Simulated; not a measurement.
**ZnCd2TeO2: from a guess to a relaxed structure**

The task: take a trial cell of ZnCd2TeO2 to zero force and stress.

Method: DFT PBE, scalar-relativistic, plane waves, PAW.

### Step 1. The system as given

Symmetry: P-3m1, No. 164, trigonal system. Conventional cell: a = 4.173 Å, b = 4.173 Å, c = 6.923 Å, α = 90.00°, β = 90.00°, γ = 120.00°. Around Zn (site symmetry -3m) lie 6 Cd at 3.06 Å and 6 O at 3.35 Å and 2 Te at 3.46 Å. Cd (site symmetry 3m) is surrounded by 4 O at 2.45 to 2.71 Å and 3 Te at 2.88 Å. Te (site symmetry -3m) is surrounded by 6 O at 2.66 Å and 6 Cd at 2.88 Å and 2 Zn at 3.46 Å. 

Structure file:

```
CELL_PARAMETERS angstrom
4.17282 0.00000 0.00000
-2.08641 3.61377 0.00000
0.00000 0.00000 6.92330
ATOMIC_POSITIONS crystal
Zn 0.00000 0.00000 0.00000
Cd 0.66667 0.33333 0.27237
Cd 0.33333 0.66667 0.72764
Te 0.00000 0.00000 0.50000
O 0.66667 0.33333 0.66421
O 0.33333 0.66667 0.33579
```

The cell is invented: species swapped into a database cell of LiYbCu2P2 (P-3m1, No. 164), with Te on the Li sites, Zn on the Yb sites, O on the Cu sites and Cd on the P sites. Its size is a rough estimate.

### Step 2. The guess as it stands, on a coarse mesh

Contents of input.yaml:

```yaml
crystal:
  lattice:
    - [4.17282239, 0.0, 0.0]
    - [-2.0864112, 3.6137702, 0.0]
    - [0.0, 0.0, 6.92329855]
  atoms:
    - { symbol: Zn, position: [0.0, 0.0, 0.0] }
    - { symbol: Cd, position: [0.66666667, 0.33333333, 0.272365] }
    - { symbol: Cd, position: [0.33333333, 0.66666667, 0.727635] }
    - { symbol: Te, position: [0.0, 0.0, 0.5] }
    - { symbol: O, position: [0.66666667, 0.33333333, 0.66421199] }
    - { symbol: O, position: [0.33333333, 0.66666667, 0.33578801] }
basis:
  ecutwfc: 420
kpoints:
  mp_grid: { grid: [6, 6, 4] }
hamiltonian:
  xc: pbe
scf:
  occupations: { method: gaussian, width: 0.1 }
  lower_state_search: "off"
output:
  forces: true
  stress: true
  eigenvalues: true
```

Started as:

```console
> dft run input.yaml --threads 1 --pin off --max-ram 2560MiB --backend cpu --events-out ev --progress --plain --runs-dir out
```

The log of the run, shortened:

```text
[...]
SCF converged after 8 iterations
Free energy (F): -27936.846095 eV
[...]
E sigma→0 (E₀):  -27936.834698 eV
Entropy (-TS):   -0.022795 eV (-3.799 meV/atom)
Fermi energy:    11.383642 eV
[...]
--- Forces (eV/Å), atoms counted from 1 ---
  atom   1  Zn     0.00000000    -0.00000000     0.00000000
  atom   2  Cd    -0.00000000     0.00000000    -1.39263895
  atom   3  Cd     0.00000000    -0.00000000     1.39263895
  atom   4  Te     0.00000000    -0.00000000     0.00000000
  atom   5  O     -0.00000000     0.00000000    -0.46693871
  atom   6  O      0.00000000    -0.00000000     0.46693871
[...]
--- Stress (GPa, compression-positive) ---
        5.705297       0.000000       0.000000
        0.000000       5.705297      -0.000000
        0.000000      -0.000000       6.393884
  P = ⅓ Tr σ = 5.9348 GPa (59.348 kbar)
--- Band table (eV; the first three rows and the last of 24) ---
[...]
```

Run time: 7.8 s. Hardware: 1 thread of Intel Xeon Platinum 8259CL at 2.50GHz (Skylake/Cascade Lake), shared host; peak memory 0.5 GiB.

From the probe: pressure 5.9 GPa, largest force 1.39 eV/Å, gap on this mesh none (metal). A cheap, loose relaxation comes first.

### Step 3. A loose first relaxation

input.yaml: that of step 2 with these lines changed.

```diff
@@ -25 +25,6 @@
   eigenvalues: true
+relax:
+  adjacent_minimum: "off"
+  f_tol: 0.04
+  max_steps: 70
+  cell: { stress_tol: 0.4 }
```

Started as:

```console
> dft run input.yaml --threads 1 --pin off --max-ram 2560MiB --backend cpu --events-out ev --progress --plain --runs-dir out
```

The log of the run:

```text
Warning: RAYON_NUM_THREADS=1 ignored (pool sized by the plan → 1); use --threads N
Engine: dft, x86_64-unknown-linux-gnu
Pseudopotentials: kind: paw
Pseudopotential: Zn, paw, valence charge 12, recommended cutoff 420 eV (normal), Zn.paw
Pseudopotential: Cd, paw, valence charge 20, recommended cutoff 420 eV (normal), Cd.paw
Pseudopotential: Te, paw, valence charge 16, recommended cutoff 420 eV (normal), Te.paw
Pseudopotential: O, paw, valence charge 6, recommended cutoff 420 eV (normal), O.paw
Functional definition: PBE
  parameter kappa = 0.804
  parameter beta = 0.06672455060314922
  exchange = pbe_x(kappa = kappa, mu = beta*pi^2/3)
  correlation = pbe_c(beta = beta)
Crystal: 6 atoms, lattice volume = 104.401 Å³
Basis set: ecut = 420 eV, 2033 PW (Γ), exchange–correlation on 60×60×96 points (8 copies of the dense FFT grid, shifted against one another)
Bands: 48, of which v1, the nominal top of the filled ones, is band 40 counted from 1 (39 counted from 0)
Symmetry: 12 space group operations
Space group: P-3m1 (ITA 164), of the structure as read, at distance tolerance 4.7e-5 Å
k-points: 24 of 144
Non-local potential: Zn, projectors of the file, l = 0: 2, l = 1: 2, l = 2: 3, l = 3: 1
Non-local potential: Cd, projectors of the file, l = 0: 3, l = 1: 2, l = 2: 2, l = 3: 1
Non-local potential: Te, projectors of the file, l = 0: 2, l = 1: 2, l = 2: 2, l = 3: 2
Non-local potential: O, projectors of the file, l = 0: 2, l = 1: 2, l = 2: 1
PAW form: soft (Blöchl's): semilocal exchange-correlation on the pseudo side does not see the compensation charge
PAW one-centre angular grid: Zn, 590 points (default); XC on 64 Gauss nodes
PAW one-centre angular grid: Cd, 590 points (default); XC on 64 Gauss nodes
PAW one-centre angular grid: Te, 590 points (default); XC on 64 Gauss nodes
PAW one-centre angular grid: O, 110 points (default); XC on 64 Gauss nodes
Initial density: superposition of atomic densities (neutral atoms: chi_scale 0, normalization atom), corrected by the library's trained network
Initial wavefunctions: pseudopotential atomic-orbital guess
Functional: x = pbe(κ = 0.804, μ = 0.2195149727645171), c = pbe(β = 0.06672455060314922)
SCF iter   1: F=—  HF=-27936.852034 eV  |F-HF|=—  |Δ(HF+E_count)|=         —  Δρ=4.13e-3  dr2=3.42e-2  ethr=1.77e-3  ⟨swp⟩=7.4  Hψ=4415  notcnv=0  defer=8
preconditioner: auto → LDOS  [metal: Δε(μ)=0.013 eV  Ē_g=11.081 eV  σ=0.100 eV  W_gap=0.07  n_scr=34 (ndim 8)  ℏωp=26.7 eV  f_vac=0.015  D(μ)=4.58/eV (n_scr^D=36)  β→1.0]
SCF iter   2: F=—  HF=-27936.847270 eV  |F-HF|=—  |Δ(HF+E_count)|=   4.76e-3  Δρ=2.24e-3  dr2=6.45e-3  ethr=4.28e-5  ⟨swp⟩=2.0  Hψ=1948  notcnv=0  defer=15
SCF iter   3: F=—  HF=-27936.846453 eV  |F-HF|=—  |Δ(HF+E_count)|=   8.17e-4  Δρ=1.07e-3  dr2=1.64e-3  ethr=8.07e-6  ⟨swp⟩=2.1  Hψ=1715  notcnv=0  defer=15
SCF iter   4: F=—  HF=-27936.846166 eV  |F-HF|=—  |Δ(HF+E_count)|=   2.87e-4  Δρ=4.61e-4  dr2=3.40e-4  ethr=2.05e-6  ⟨swp⟩=2.0  Hψ=1379  notcnv=0  defer=15
SCF iter   5: F=—  HF=-27936.846126 eV  |F-HF|=—  |Δ(HF+E_count)|=   3.96e-5  Δρ=2.80e-4  dr2=7.00e-5  ethr=4.25e-7  ⟨swp⟩=2.0  Hψ=1486  notcnv=0  defer=15
SCF iter   6: F=—  HF=-27936.846097 eV  |F-HF|=—  |Δ(HF+E_count)|=   2.97e-5  Δρ=7.97e-5  dr2=9.03e-6  ethr=8.75e-8  ⟨swp⟩=2.0  Hψ=1400  notcnv=0  defer=15
SCF iter   7: F=—  HF=-27936.846095 eV  |F-HF|=—  |Δ(HF+E_count)|=   1.36e-6  Δρ=2.42e-5  dr2=6.66e-7  ethr=1.13e-8  ⟨swp⟩=2.0  Hψ=1581  notcnv=0  defer=15
SCF iter   8: F=-27936.846095 eV  HF=-27936.846095 eV  |F-HF|=1.34e-8  |Δ(HF+E_count)|=   2.35e-8  Δρ=9.03e-6  dr2=7.88e-8  ethr=1.25e-10  ⟨swp⟩=8.5  Hψ=5806  notcnv=0
SCF 1 converged in 8 iterations: F = -27936.846095 eV  dr2 = 7.88e-8
relax step   1: F+E_penalty+E_count = -27936.84609528 eV  Δ(F+E_penalty+E_count) = +0.000e0 eV  max|allowed force component| = 1.393e0 eV/Å  Δτ_max = 0.0000 Å  P = +5.935 GPa  Ω = 104.401 Å³  (8 SCF iters, dr2 threshold 1.00e-7 eV, accepted)
[... from here on, the SCF cycles and remarks between the steps are left out ...]
relax step   2: F+E_penalty+E_count = -27937.41281820 eV  Δ(F+E_penalty+E_count) = -5.667e-1 eV  max|allowed force component| = 7.419e-1 eV/Å  Δτ_max = 0.1935 Å  P = -2.793 GPa  Ω = 110.805 Å³  energy of the carried Pulay correction = -1.070e-2 eV  (9 SCF iters, dr2 threshold 6.00e-7 eV, accepted)
relax step   3: F+E_penalty+E_count = -27937.96615805 eV  Δ(F+E_penalty+E_count) = -5.533e-1 eV  max|allowed force component| = 4.429e-1 eV/Å  Δτ_max = 0.1965 Å  P = -3.794 GPa  Ω = 108.652 Å³  energy of the carried Pulay correction = -7.176e-3 eV  (9 SCF iters, dr2 threshold 6.00e-7 eV, accepted)
relax step   4: F+E_penalty+E_count = -27938.25884563 eV  Δ(F+E_penalty+E_count) = -2.927e-1 eV  max|allowed force component| = 2.245e-1 eV/Å  Δτ_max = 0.0516 Å  P = -3.272 GPa  Ω = 108.197 Å³  energy of the carried Pulay correction = -6.422e-3 eV  (7 SCF iters, dr2 threshold 6.00e-7 eV, accepted)
relax step   5: F+E_penalty+E_count = -27938.54484598 eV  Δ(F+E_penalty+E_count) = -2.860e-1 eV  max|allowed force component| = 1.785e-1 eV/Å  Δτ_max = 0.0717 Å  P = -0.238 GPa  Ω = 103.807 Å³  energy of the carried Pulay correction = +1.025e-3 eV  (8 SCF iters, dr2 threshold 6.00e-7 eV, accepted)
relax step   6: F+E_penalty+E_count = -27938.66086864 eV  Δ(F+E_penalty+E_count) = -1.160e-1 eV  max|allowed force component| = 1.513e-1 eV/Å  Δτ_max = 0.0457 Å  P = -0.174 GPa  Ω = 103.625 Å³  energy of the carried Pulay correction = +1.341e-3 eV  (7 SCF iters, dr2 threshold 6.00e-7 eV, accepted)
relax step   7: F+E_penalty+E_count = -27938.65535085 eV  Δ(F+E_penalty+E_count) = +5.518e-3 eV  max|allowed force component| = 7.514e-2 eV/Å  Δτ_max = 0.0444 Å  P = -2.011 GPa  Ω = 104.162 Å³  energy of the carried Pulay correction = +4.108e-4 eV  (7 SCF iters, dr2 threshold 6.00e-7 eV, rejected (line search))
relax step   8: F+E_penalty+E_count = -27938.66663861 eV  Δ(F+E_penalty+E_count) = -5.770e-3 eV  max|allowed force component| = 2.248e-1 eV/Å  Δτ_max = 0.0409 Å  P = +2.102 GPa  Ω = 101.050 Å³  energy of the carried Pulay correction = +5.864e-3 eV  (9 SCF iters, accepted)
relax step   9: F+E_penalty+E_count = -27938.68320107 eV  Δ(F+E_penalty+E_count) = -1.656e-2 eV  max|allowed force component| = 8.033e-2 eV/Å  Δτ_max = 0.0308 Å  P = -0.278 GPa  Ω = 103.054 Å³  energy of the carried Pulay correction = +2.335e-3 eV  (7 SCF iters, dr2 threshold 6.00e-7 eV, accepted)
relax step  10: F+E_penalty+E_count = -27938.68504137 eV  Δ(F+E_penalty+E_count) = -1.840e-3 eV  max|allowed force component| = 4.359e-3 eV/Å  Δτ_max = 0.0125 Å  P = +0.004 GPa  Ω = 102.867 Å³  energy of the carried Pulay correction = +2.661e-3 eV  (6 SCF iters, dr2 threshold 4.03e-7 eV, accepted)
relax step  11: F+E_penalty+E_count = -27938.88475566 eV  Δ(F+E_penalty+E_count) = -1.997e-1 eV  max|allowed force component| = 7.353e-3 eV/Å  Δτ_max = 0.0000 Å  P = +2.247 GPa  Ω = 102.867 Å³  stress off target by 6.23e0 GPa  SCF on the basis re-selected at this cell (its energy is not comparable with the rows above)  (7 SCF iters)
relax step  12: F+E_penalty+E_count = -27939.01842940 eV  Δ(F+E_penalty+E_count) = -1.337e-1 eV  max|allowed force component| = 3.671e-2 eV/Å  Δτ_max = 0.0082 Å  P = +1.391 GPa  Ω = 104.394 Å³  energy of the carried Pulay correction = -3.086e-3 eV  (7 SCF iters, dr2 threshold 6.00e-7 eV, accepted)
relax step  13: F+E_penalty+E_count = -27939.10109701 eV  Δ(F+E_penalty+E_count) = -8.267e-2 eV  max|allowed force component| = 3.868e-2 eV/Å  Δτ_max = 0.0115 Å  P = +0.640 GPa  Ω = 105.638 Å³  energy of the carried Pulay correction = -5.630e-3 eV  (8 SCF iters, dr2 threshold 6.00e-7 eV, accepted)
relax step  14: F+E_penalty+E_count = -27939.12847687 eV  Δ(F+E_penalty+E_count) = -2.738e-2 eV  max|allowed force component| = 2.699e-2 eV/Å  Δτ_max = 0.0184 Å  P = +0.172 GPa  Ω = 106.473 Å³  energy of the carried Pulay correction = -7.442e-3 eV  (8 SCF iters, dr2 threshold 6.00e-7 eV, accepted)
relax step  15: F+E_penalty+E_count = -27939.17083833 eV  Δ(F+E_penalty+E_count) = -4.236e-2 eV  max|allowed force component| = 2.814e-2 eV/Å  Δτ_max = 0.0000 Å  P = +0.671 GPa  Ω = 106.473 Å³  stress off target by 1.41e0 GPa  SCF on the basis re-selected at this cell (its energy is not comparable with the rows above)  (7 SCF iters)
relax step  16: F+E_penalty+E_count = -27939.17877306 eV  Δ(F+E_penalty+E_count) = -7.935e-3 eV  max|allowed force component| = 6.577e-3 eV/Å  Δτ_max = 0.0130 Å  P = +0.257 GPa  Ω = 107.285 Å³  energy of the carried Pulay correction = -1.521e-3 eV  (6 SCF iters, dr2 threshold 6.00e-7 eV, accepted)
relax step  17: F+E_penalty+E_count = -27939.17644900 eV  Δ(F+E_penalty+E_count) = +2.324e-3 eV  max|allowed force component| = 1.577e-2 eV/Å  Δτ_max = 0.0031 Å  P = -0.433 GPa  Ω = 108.383 Å³  energy of the carried Pulay correction = -3.631e-3 eV  (6 SCF iters, dr2 threshold 4.71e-7 eV, rejected (line search))
relax step  18: F+E_penalty+E_count = -27939.17876072 eV  Δ(F+E_penalty+E_count) = +1.234e-5 eV  max|allowed force component| = 4.111e-3 eV/Å  Δτ_max = 0.0014 Å  P = +0.060 GPa  Ω = 107.624 Å³  energy of the carried Pulay correction = -2.163e-3 eV  (9 SCF iters, accepted)
relax step  19: F+E_penalty+E_count = -27939.18129205 eV  Δ(F+E_penalty+E_count) = -2.531e-3 eV  max|allowed force component| = 4.116e-3 eV/Å  Δτ_max = 0.0000 Å  P = +0.069 GPa  Ω = 107.624 Å³  stress off target by 1.94e-1 GPa  SCF on the basis re-selected at this cell (its energy is not comparable with the rows above)  (6 SCF iters)
basis re-selected at this cell: Δ(F+E_penalty+E_count) = -2.531e-3 eV, ΔP = +0.009 GPa vs the last step (what re-selecting the basis moved, of the pressure what is left beyond the Pulay correction that the steps carried, after the strain that the cell walked since its last selection, with what the two solves' SCF thresholds leave and, on support functions, any second-order correction that the steps lacked; it is no measure of the basis error at this ecutwfc). The dense FFT grid was sized anew with the basis: this SCF ran on 24×24×72 points, the steps before it on 25×25×64, so part of this shift can come from that change (see relax.cell in the input reference). This SCF's stress stands 1.94e-1 GPa from its target on what of the cell is left free (relax.cell.stress_tol is 4.00e-1 GPa) and its largest allowed force component is 4.12e-3 eV/Å (relax.f_tol is 4.00e-2 eV/Å): within both
SCF converged after 6 iterations
Free energy (F): -27939.181292 eV
Harris-Foulkes:  -27939.181292 eV  (|F-HF|=1.46e-11)
Internal energy: -27939.178080 eV  (E = F + TS)
E sigma→0 (E₀):  -27939.179686 eV
Entropy (-TS):   -0.003212 eV (-0.535 meV/atom)
Fermi energy:    11.476165 eV
--- Per-component energies (eV) ---
  E_band       = -1067.915865
  E_kinetic    = 1666.629602
  E_local      = -9563.588288  (includes V_loc(G=0)·N_el)
  E_nonlocal   = 461.350613
  E_hartree    = 4536.948180
  E_xc         = -761.939538
  E_vxc        = -786.553329  (∫ρ·V_xc dr)
  E_paw        = -14966.527482  (= ΣΔE_a)
  E_vpaw       = -1919.655115  (= ΣTr[D̂ρ^β])
  E_aug_tail   = 0.003984  (compensation charges beyond the density's cutoff)
  E_ewald      = -9312.055151
  E_smearing   = -0.003212  (= −TS)
  E_closure    = -0.000000  (closes the sum)
  Σ components = -27939.181292   (vs F -27939.181292, Δ=0.00e0)
--- Forces (eV/Å), atoms counted from 1 ---
  atom   1  Zn     0.00000000     0.00000000     0.00000000
  atom   2  Cd    -0.00000000     0.00000000    -0.00411629
  atom   3  Cd     0.00000000    -0.00000000     0.00411629
  atom   4  Te    -0.00000000     0.00000000     0.00000000
  atom   5  O     -0.00000000     0.00000000     0.00035143
  atom   6  O      0.00000000    -0.00000000    -0.00035143
  max |Σ_I F_I| component: 4.63e-17 eV/Å
--- Stress (GPa, compression-positive) ---
        0.006723       0.000000      -0.000000
        0.000000       0.006723       0.000000
       -0.000000       0.000000       0.194428
  P = ⅓ Tr σ = 0.0693 GPa (0.693 kbar)
--- Band table (eV; the first three rows and the last of 24) ---
  k-point 0: bands = ["-91.2990", "-91.2990", "-52.3688", "-52.3686", "-52.3499", "-52.3499", "-52.3499", "-52.3499", "-27.4839", "-27.4839", "-27.3472", "-27.3472", "-27.3233", "-8.7445", "-7.2863", "0.8687", "2.5686", "2.6214", "2.6294", "2.6294", "2.7159", "2.7159", "2.7758", "2.7758", "2.8845", "2.8845", "3.7722", "4.2916", "4.3154", "4.3154", "4.4364", "4.4364", "5.6925", "6.7765", "6.7765", "7.1835", "7.1835", "7.3774", "8.8537", "9.7270", "12.5954", "13.0678", "13.0678", "16.7681", "18.8231", "18.8231", "19.8839", "19.8839"]
[... 3 lines left out ...]
--- Relaxed structure (16 steps of the walk, 14 accepted, 3 SCFs on fresh bases) ---
  F+E_penalty+E_count = -27939.18129205 eV   max|allowed force component| = 4.116e-3 eV/Å   (the final SCF, on the basis selected at the relaxed cell)
  cell:  # Å, volume = 107.6242 Å³
    - [3.5905919005990325, 2.483965343165797e-9, 3.903485196888149e-17]
    - [-1.7952959524506933, 3.1095437992994297, -7.806970393776296e-17]
    - [6.476430313170595e-17, -1.1217506336169146e-16, 9.639335675165924]
  atoms:
    - { symbol: Zn, position: [3.302389377608345e-33, -1.943017763468026e-34, -5.794272786627651e-19] }
    - { symbol: Cd, position: [0.6666666666666666, 0.33333333333333326, 0.19637475222944342] }
    - { symbol: Cd, position: [0.33333333333333337, 0.6666666666666665, 0.8036252477705569] }
    - { symbol: Te, position: [-3.542339141004676e-33, 3.0814879110195774e-33, 0.5] }
    - { symbol: O, position: [0.6666666666666666, 0.33333333333333326, 0.6123890548997076] }
    - { symbol: O, position: [0.33333333333333337, 0.6666666666666665, 0.38761094510029215] }
```

Wall time 2.8 min (1 thread of Intel Xeon Platinum 8259CL at 2.50GHz (Skylake/Cascade Lake), shared host); peak memory 0.53 GiB.

The steps of the relaxation:

| step | energy from step 1 (eV/cell) | largest force component (eV/Å) | pressure (GPa) | volume (Å³) |
| --- | --- | --- | --- | --- |
| 1 | 0.0000 | 1.3926 | 5.93 | 104.40 |
| 2 | -0.5667 | 0.7419 | -2.79 | 110.80 |
| 3 | -1.1201 | 0.4429 | -3.79 | 108.65 |
| 4 | -1.4128 | 0.2245 | -3.27 | 108.20 |
| 5 | -1.6988 | 0.1785 | -0.24 | 103.81 |
| 6 | -1.8148 | 0.1513 | -0.17 | 103.62 |
| 7 | -1.8093 | 0.0751 | -2.01 | 104.16 |
| 8 | -1.8205 | 0.2248 | 2.10 | 101.05 |
| 9 | -1.8371 | 0.0803 | -0.28 | 103.05 |
| 10 | -1.8389 | 0.0044 | 0.00 | 102.87 |
| 11 | -2.0387 | 0.0074 | 2.25 | 102.87 |
| 12 | -2.1723 | 0.0367 | 1.39 | 104.39 |
| 13 | -2.2550 | 0.0387 | 0.64 | 105.64 |
| 14 | -2.2824 | 0.0270 | 0.17 | 106.47 |
| 15 | -2.3247 | 0.0281 | 0.67 | 106.47 |
| 16 | -2.3327 | 0.0066 | 0.26 | 107.29 |
| 17 | -2.3304 | 0.0158 | -0.43 | 108.38 |
| 18 | -2.3327 | 0.0041 | 0.06 | 107.62 |
| 19 | -2.3352 | 0.0041 | 0.07 | 107.62 |

Step 1 is the start. Steps 11, 15, 19 each repeat the geometry before them on a plane-wave basis chosen anew, so the energy can jump there without any move. Steps 7, 17 were tried and not accepted.

|  | before | after | change |
| --- | --- | --- | --- |
| a (Å) | 4.173 | 3.591 | -14.0 % |
| b (Å) | 4.173 | 3.591 | -14.0 % |
| c (Å) | 6.923 | 9.639 | +39.2 % |
| volume (Å³/atom) | 17.40 | 17.94 | +3.1 % |
| shortest distance (Å) | 2.449 | 2.339 | -4.5 % |
| space group (0.01 Å) | P-3m1 | P-3m1 | same |

The run keeps the 12 symmetry operations of the start, so it could not have lowered the symmetry.

(Continued in part 2 of 3.)
